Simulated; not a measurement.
# ScBiTe3S: from a guess to a relaxed structure, part 3 of 3

Aim: relax a trial structure of ScBiTe3S and see where it ends.

DFT PBE, scalar-relativistic, plane waves, PAW.

## 5. Variant: ecutwfc 36.7 Ry, pseudopotentials.kind nc, pseudopotentials.accuracy standard, scf.algorithm density_mixing

File input.yaml:

```yaml
crystal:
  lattice:
    - [6.0966885222, 2.7e-09, 0.0]
    - [-3.0483442634, 5.2798871379, 0.0]
    - [0.0, 0.0, 5.1430546757]
  atoms:
    - { symbol: Sc, position: [0.0, 0.0, 0.0] }
    - { symbol: Bi, position: [0.6666666667, 0.3333333333, 0.0] }
    - { symbol: Te, position: [0.6667481842, 0.8333740921, 0.5] }
    - { symbol: Te, position: [0.1666259079, 0.8333740921, 0.5] }
    - { symbol: Te, position: [0.1666259079, 0.3332518158, 0.5] }
    - { symbol: S, position: [0.3333333333, 0.6666666667, 0.0] }
basis:
  ecutwfc: "36.7 Ry"
kpoints:
  mp_grid: { grid: [6, 6, 8] }
hamiltonian:
  xc: pbe
  pseudopotentials: { kind: nc, accuracy: standard }
scf:
  occupations: { method: gaussian, width: 0.1 }
  algorithm: density_mixing
output:
  forces: true
  eigenvalues: true
  stress: true
```

Run with:

```sh
$ dft run input.yaml --threads 1 --pin off --max-ram 2560MiB --backend cpu --events-out ev --progress --plain --runs-dir out
```

What it wrote (excerpt; [...] marks lines left out):

```text
Warning: basis.ecutwfc = 499.3289376138798 eV is below the records' recommended 1120 eV, and the density's cutoff is lower with it unless basis.ecutrho_ratio is high enough to keep the records' density cutoff: compare with a run at a higher cutoff
Warning: RAYON_NUM_THREADS=1 ignored (pool sized by the plan → 1); use --threads N
[...]
Pseudopotentials: kind: nc
Pseudopotential: Sc, nc, valence charge 11, recommended cutoff 1061.244064 eV (normal), Sc.nc.paw (PseudoDojo's, or run here from an input of PseudoDojo's; its table is named by hamiltonian.pseudopotentials.accuracy)
[...]
--- Forces (eV/Å), atoms counted from 1 ---
  atom   1  Sc     0.00000000     0.00000000     0.00000000
  atom   2  Bi     0.00000000     0.00000000     0.00000000
  atom   3  Te    -0.01751869    -0.01011442     0.00000000
  atom   4  Te     0.01751869    -0.01011442     0.00000000
  atom   5  Te    -0.00000000     0.02022885     0.00000000
  atom   6  S     -0.00000000    -0.00000000     0.00000000
[...]
--- Stress (GPa, compression-positive) ---
       -0.171536      -0.000000       0.000000
       -0.000000      -0.171536       0.000000
        0.000000       0.000000      -0.346804
  P = ⅓ Tr σ = -0.2300 GPa (-2.300 kbar)
--- Band table (eV; the first three rows and the last of 35) ---
[...]
```

Wall time 23 s (1 thread of Intel Xeon 6975P-C (Granite Rapids), shared host); peak memory 0.5 GiB.

| run | ending | energy change | pressure (GPa) | gap (eV) | force (eV/Å) | cycles | time |
| --- | --- | --- | --- | --- | --- | --- | --- |
| step 4 | converged | - | 0.0 | 0.00 | 0.00 | - | 98 s |
| variant | converged | not comparable | -0.2 | 0.00 | 0.02 | 11 | 23 s |

Total energies don't compare across a change of potentials; pressure, gap, moments and forces, where computed, barely move. The cutoff is under what these potentials recommend, as the log warns, so basis error is mixed in.

## 6. Relaxation repeated from the relaxed cell

File input.yaml:

```yaml
crystal:
  lattice:
    - [6.0966885222, 2.7e-09, 0.0]
    - [-3.0483442634, 5.2798871379, 0.0]
    - [0.0, 0.0, 5.1430546757]
  atoms:
    - { symbol: Sc, position: [0.0, 0.0, 0.0] }
    - { symbol: Bi, position: [0.6666666667, 0.3333333333, 0.0] }
    - { symbol: Te, position: [0.6667481842, 0.8333740921, 0.5] }
    - { symbol: Te, position: [0.1666259079, 0.8333740921, 0.5] }
    - { symbol: Te, position: [0.1666259079, 0.3332518158, 0.5] }
    - { symbol: S, position: [0.3333333333, 0.6666666667, 0.0] }
basis:
  ecutwfc: 420
kpoints:
  mp_grid: { grid: [6, 6, 8] }
hamiltonian:
  xc: pbe
scf:
  occupations: { method: gaussian, width: 0.1 }
output:
  forces: true
  stress: true
  eigenvalues: true
relax:
  adjacent_minimum: "off"
  f_tol: 0.01
  max_steps: 80
  cell: { stress_tol: 0.05 }
```

Run with:

```sh
$ dft run input.yaml --threads 1 --pin off --max-ram 2560MiB --backend cpu --events-out ev --progress --plain --runs-dir out
```

What it wrote (excerpt; [...] marks lines left out):

```text
Warning: RAYON_NUM_THREADS=1 ignored (pool sized by the plan → 1); use --threads N
[...]
[... 5 set-up lines as earlier in the session ...]
[...]
    - [6.096688522236831, 2.6779057531271185e-9, 0.0]
    - [-3.0483442634375497, 5.279887137879151, 0.0]
    - [0.0, 0.0, 5.1430546757]
  atoms:
    - { symbol: Sc, position: [0.0, 0.0, 0.0] }
    - { symbol: Bi, position: [0.6666666666666667, 0.3333333333333333, 0.0] }
    - { symbol: Te, position: [0.6667481842, 0.8333740920999999, 0.5] }
    - { symbol: Te, position: [0.16662590789999998, 0.8333740921, 0.5] }
    - { symbol: Te, position: [0.16662590790000004, 0.3332518158, 0.5] }
    - { symbol: S, position: [0.3333333333333333, 0.6666666666666667, 0.0] }
```

Wall time 38 s (1 thread of Intel Xeon 6975P-C (Granite Rapids), shared host); peak memory 0.59 GiB.

Step by step:

| step | E - E(step 1) (eV/cell) | largest force component (eV/Å) | pressure (GPa) | volume (Å³) |
| --- | --- | --- | --- | --- |
| 1 | 0.0000 | 0.0029 | -0.01 | 165.55 |
| 2 | 0.0000 | 0.0029 | -0.01 | 165.55 |

Step 1 is the start. Step 2 repeats the geometry before it on a plane-wave basis chosen anew for that cell, so its energy need not be comparable with the rows above.

|  | before | after | change |
| --- | --- | --- | --- |
| a (Å) | 6.097 | 6.097 | 0.0 % |
| b (Å) | 6.097 | 6.097 | 0.0 % |
| c (Å) | 5.143 | 5.143 | 0.0 % |
| volume (Å³/atom) | 27.59 | 27.59 | 0.0 % |
| shortest distance (Å) | 3.048 | 3.048 | 0.0 % |
| space group (0.01 Å) | P-6m2 | P-6m2 | same |

Forces and stress were held to the start's 12 operations: a distortion of lower symmetry was not tested.

## 7. Variant: ecutwfc 29.4 Ry, occupations.width 0.005

Edit input.yaml of step 6 so:

```diff
@@ -13,3 +13,3 @@
 basis:
-  ecutwfc: 420
+  ecutwfc: "29.4 Ry"
 kpoints:
@@ -19,11 +19,6 @@
 scf:
-  occupations: { method: gaussian, width: 0.1 }
+  occupations: { method: gaussian, width: 0.005 }
 output:
   forces: true
+  eigenvalues: true
   stress: true
-  eigenvalues: true
-relax:
-  adjacent_minimum: "off"
-  f_tol: 0.01
-  max_steps: 80
-  cell: { stress_tol: 0.05 }
```

Run with:

```sh
$ dft run input.yaml --threads 1 --pin off --max-ram 2560MiB --backend cpu --events-out ev --progress --plain --runs-dir out
```

What it wrote (excerpt; [...] marks lines left out):

```text
Warning: basis.ecutwfc = 400.00737781602356 eV is below the records' recommended 420 eV, and the density's cutoff is lower with it unless basis.ecutrho_ratio is high enough to keep the records' density cutoff: compare with a run at a higher cutoff
Warning: RAYON_NUM_THREADS=1 ignored (pool sized by the plan → 1); use --threads N
[...]
[... 3 set-up lines as earlier in the session ...]
[...]
--- Forces (eV/Å), atoms counted from 1 ---
  atom   1  Sc     0.00000000     0.00000000     0.00000000
  atom   2  Bi    -0.00000000     0.00000000     0.00000000
  atom   3  Te     0.01163785     0.00671912     0.00000000
  atom   4  Te    -0.01163785     0.00671912     0.00000000
  atom   5  Te     0.00000000    -0.01343823     0.00000000
  atom   6  S     -0.00000000    -0.00000000     0.00000000
[...]
--- Stress (GPa, compression-positive) ---
       -0.013429      -0.000000       0.000000
       -0.000000      -0.013429       0.000000
        0.000000       0.000000       0.005893
  P = ⅓ Tr σ = -0.0070 GPa (-0.070 kbar)
--- Band table (eV; the first three rows and the last of 35) ---
[...]
```

Wall time 13 s (1 thread of Intel Xeon 6975P-C (Granite Rapids), shared host); peak memory 0.55 GiB.

| run | ending | energy change | pressure (GPa) | gap (eV) | force (eV/Å) | cycles | time |
| --- | --- | --- | --- | --- | --- | --- | --- |
| step 6 | converged | 0 | 0.0 | 0.00 | 0.00 | - | 38 s |
| variant | converged | +0.6 meV/atom (σ→0) | 0.0 | 0.00 | 0.01 | 8 | 13 s |

Changing the cutoff and smearing moves the energy by +0.6 meV/atom (σ→0 values). More than one kind of setting changed, and this run alone doesn't tell their shares apart. The log warns that the cutoff is under what these potentials recommend, so the shift holds truncation error.

## 8. Summary of results

This closing draws on all 3 parts. Changes of volume or cell count from the first structure of part 1.

| quantity | value |
| --- | --- |
| symmetry at the end (tolerance 0.05 Å) | space group P-6m2 (No. 187) |
| conventional cell | a = 6.097 Å, b = 6.097 Å, c = 5.143 Å, α = 90.00°, β = 90.00°, γ = 120.00° |
| volume | 27.59 Å³/atom |
| energy over the elements | +0.10 eV/atom |
| gap on the mesh | none (metal) |

**Reading.** The space group P-6m2 (No. 187) is kept, and the volume per atom shrinks by 8.0 % from the first guess. The formation energy is positive, so the separate elements lie lower. No finished test with a distortion of lower symmetry is shown, so the end may be a saddle point. Spin-orbit coupling is left out for Bi, Te. Other magnetic orders were not searched.
